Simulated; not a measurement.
**The In-Ag system: small convex hull from a Python script**

Aim: a small convex hull, for the In-Ag system, run from a script.

Program: the Python package of the program. Level of theory: DFT PBEsol, plane waves, PAW. These are calculated values, not measurements.

### Step 1. The structure

InAg Pm-3m: Symmetry: Pm-3m, No. 221, cubic system. Conventional cell: a = 3.465 Å, b = 3.465 Å, c = 3.465 Å, α = 90.00°, β = 90.00°, γ = 90.00°. In (site symmetry m-3m) has 8 Ag at 3.00 Å as nearest neighbours. Ag (site symmetry m-3m) has 8 In at 3.00 Å as nearest neighbours.

InAg3 Pm-3m: The structure is cubic, space group Pm-3m (No. 221). The conventional cell has a = 4.144 Å, b = 4.144 Å, c = 4.144 Å, α = 90.00°, β = 90.00°, γ = 90.00°. Around In (site symmetry m-3m) lie 12 Ag at 2.93 Å. Ag (site symmetry 4/mmm) is surrounded by 4 In at 2.93 Å and 8 Ag at 2.93 Å.

InAg3 P-6m2: Symmetry: P-6m2, No. 187, hexagonal system. Conventional cell: a = 3.086 Å, b = 3.086 Å, c = 9.473 Å, α = 90.00°, β = 90.00°, γ = 120.00°. In (site symmetry -6m2) is surrounded by 6 Ag at 2.99 Å and 6 In at 3.09 Å. Around Ag (site symmetry -6m2) lie 12 Ag at 2.94 to 3.09 Å. Around Ag (site symmetry 3m) lie 9 Ag at 2.94 to 3.09 Å and 3 In at 2.99 Å.

In I4/mmm: The structure is tetragonal, space group I4/mmm (No. 139). The conventional cell has a = 3.251 Å, b = 3.251 Å, c = 4.947 Å, α = 90.00°, β = 90.00°, γ = 90.00°. In (site symmetry 4/mmm) has 12 In at 3.25 to 3.38 Å as nearest neighbours.

Ag Fm-3m: It takes space group Fm-3m (No. 225, cubic). Conventional cell: a = 4.085 Å, b = 4.085 Å, c = 4.085 Å, α = 90.00°, β = 90.00°, γ = 90.00°. Around Ag (site symmetry m-3m) lie 12 Ag at 2.89 Å.

The script holds or builds the structure itself.

### Step 2. The code

Input file hull_inag.py:

```python
from collections import Counter
import csv
import warnings

import dft as az
import matplotlib.pyplot as plt
import numpy as np

PHASES = {
    "InAg Pm-3m": (
        [(3.46478866, 0.0, 0.0), (0.0, 3.46478866, 0.0), (0.0, 0.0, 3.46478866)],
        [
            ("In", (0.5, 0.5, 0.5)),
            ("Ag", (0.0, 0.0, 0.0)),
        ],
    ),
    "InAg3 Pm-3m": (
        [(4.144, 0.0, 0.0), (0.0, 4.144, 0.0), (0.0, 0.0, 4.144)],
        [
            ("In", (0.0, 0.0, 0.0)),
            ("Ag", (0.0, 0.5, 0.5)),
            ("Ag", (0.5, 0.0, 0.5)),
            ("Ag", (0.5, 0.5, 0.0)),
        ],
    ),
    "InAg3 P-6m2": (
        [(3.08551579, 0.0, 0.0), (-1.5427579, 2.67213506, 0.0), (0.0, 0.0, 9.473259)],
        [
            ("In", (0.0, 0.0, 0.0)),
            ("Ag", (0.0, 0.0, 0.5)),
            ("Ag", (1 / 3, 2 / 3, 0.253195)),
            ("Ag", (1 / 3, 2 / 3, 0.746805)),
        ],
    ),
    "In": (
        [(-1.62547, 1.62547, 2.4737), (1.62547, -1.62547, 2.4737), (1.62547, 1.62547, -2.4737)],
        [
            ("In", (0.0, 0.0, 0.0)),
        ],
    ),
    "Ag": (
        [(0.0, 2.04275, 2.04275), (2.04275, 0.0, 2.04275), (2.04275, 2.04275, 0.0)],
        [
            ("Ag", (0.0, 0.0, 0.0)),
        ],
    ),
}


def build(vectors, sites):
    crystal = az.Crystal(lattice=az.Lattice.of(vectors))
    for symbol, position in sites:
        crystal = crystal.atom(symbol, position)
    return crystal


def ground_state(name, crystal):
    calc = (
        crystal.calculation()
        .scf(tolerance=1e-09)
        .functional(az.Functional.PBESOL)
        .mixing("msr1", beta=0.3)
        .basis(500)
        .kpoints(spacing=0.26)
        .occupations("fermi_dirac", width=0.05)
    )
    calc = calc.relax(force_tolerance=0.02, max_steps=40, cell=True)
    return calc.run()


def counts(outcome):
    return Counter(site.symbol for site in outcome.lattice.sites)

def formation_energy(outcome, mu):
    n = counts(outcome)
    return (outcome.report["energy_sigma0_ev"] - sum(k * mu[element] for element, k in n.items())) / sum(n.values())

warnings.simplefilter("ignore", az.DeckWarning)

phases = {name: build(*cell) for name, cell in PHASES.items()}

done = {name: ground_state(name, crystal) for name, crystal in phases.items()}

references = {"In": "In", "Ag": "Ag"}
mu = {element: done[name].report["energy_sigma0_ev"] / len(done[name].lattice.sites) for element, name in references.items()}
points = sorted((counts(o)["Ag"] / len(o.lattice.sites), formation_energy(o, mu), name) for name, o in done.items())

hull = []
for x, e, _ in points:
    while len(hull) > 1 and (hull[-1][0] - hull[-2][0]) * (e - hull[-2][1]) - (hull[-1][1] - hull[-2][1]) * (x - hull[-2][0]) <= 0:
        hull.pop()
    hull.append((x, e))
rows = [(name, x, e, e - np.interp(x, *zip(*hull))) for x, e, name in points]
with open("hull.csv", "w", newline="") as handle:
    writer = csv.writer(handle)
    writer.writerow(["phase", "x(Ag)", "E_form (eV/atom)", "above hull (eV/atom)"])
    writer.writerows([round(v, 4) if isinstance(v, float) else v for v in row] for row in rows)
print(open("hull.csv").read())
print("on the hull of these phases:", ", ".join(row[0] for row in rows if row[3] < 1e-6))
stable = [row for row in rows if row[3] < 1e-6]
plt.figure(figsize=(4.5, 3.2))
plt.plot([row[1] for row in stable], [row[2] for row in stable], "k-o")
plt.plot([row[1] for row in rows], [row[2] for row in rows], "r.")
plt.xlabel("fraction of Ag")
plt.ylabel("formation energy (eV/atom)")
plt.tight_layout()
plt.savefig("hull.png", dpi=100)
```

### Step 3. The calls as engine input

The package turns the script's settings into the engine's input (first run):

```yaml
crystal:
  lattice:
    - [3.46478866, 0.0, 0.0]
    - [0.0, 3.46478866, 0.0]
    - [0.0, 0.0, 3.46478866]
  atoms:
    - { symbol: In, position: [0.5, 0.5, 0.5] }
    - { symbol: Ag, position: [0.0, 0.0, 0.0] }
basis:
  ecutwfc: 500.0
kpoints:
  mp_grid:
    kspacing: 0.26
hamiltonian:
  xc: pbesol
scf:
  convergence:
    dr2_threshold: 1.0e-09
  mixing:
    algorithm: msr1
    beta: 0.3
  occupations:
    method: fermi_dirac
    width: 0.05
relax:
  f_tol: 0.02
  max_steps: 40
  cell: {}
```

### Step 4. Launch

The run is started by

```console
python hull_inag.py
```

Q: Predict the main results. Wanted: on the hull of these phases; energy of InAg; energy of InAg3 (for each run or level that gives them).

As calculated:

| quantity | value |
| --- | --- |
| on the hull of these phases | In, InAg3 Pm-3m, Ag |
| runs compared | 5 |
| energy of InAg (run 1) from the elements | 33 meV/atom |
| energy of InAg3 (run 2) from the elements | -58 meV/atom |
| energy of InAg3 (run 3) from the elements | 25 meV/atom |

Among these few phases the hull runs through In, InAg3 Pm-3m, Ag; other phases, not tried, may lie lower. InAg3 lies 58 meV/atom below its elements, the most of the cells tried. The dearest, run 3, took some 11 times as long as run 5. In run 4, the volume shrank by 2.3 % over 5 moves, and the space group stayed I4/mmm. A measured lattice constant a of Ag is 4.0857 Å (quoted in “Chemical Reactivity of Supported ZnO Clusters: Undercoordinated Zinc and Oxygen Atoms as Active Sites”, 2020, pmc:7756222); the calculated 4.050 Å misses it by -0.9 %. 3 values of this kind are on record in papers (4.085 to 4.086 Å); this one was drawn at random among those near their median. That is the cell relaxed with PBEsol, without thermal expansion or zero-point motion. In run 5, the volume shrank by 2.6 % over 3 moves, and the space group stayed Fm-3m. For the metals among these cells the mesh is coarse, so their volumes and pressures are rough. The program warned that this SCF threshold is loose for forces or stresses. Differences under about 40 meV an atom lie within the error of mesh and functional, so such verdicts may flip; only the cells listed enter the hull.

**Sources of the measured values.**

From “Chemical Reactivity of Supported ZnO Clusters: Undercoordinated Zinc and Oxygen Atoms as Active Sites”, 2020, pmc:7756222, for a bulk crystal of Ag: lattice constant a 4.0857 Å.

Timing: 6 timed runs behind this took 3.3 to 77 s of wall time each (median 14 s), on one thread of Arm Neoverse V2. The hosts were shared, and the program was a development build.
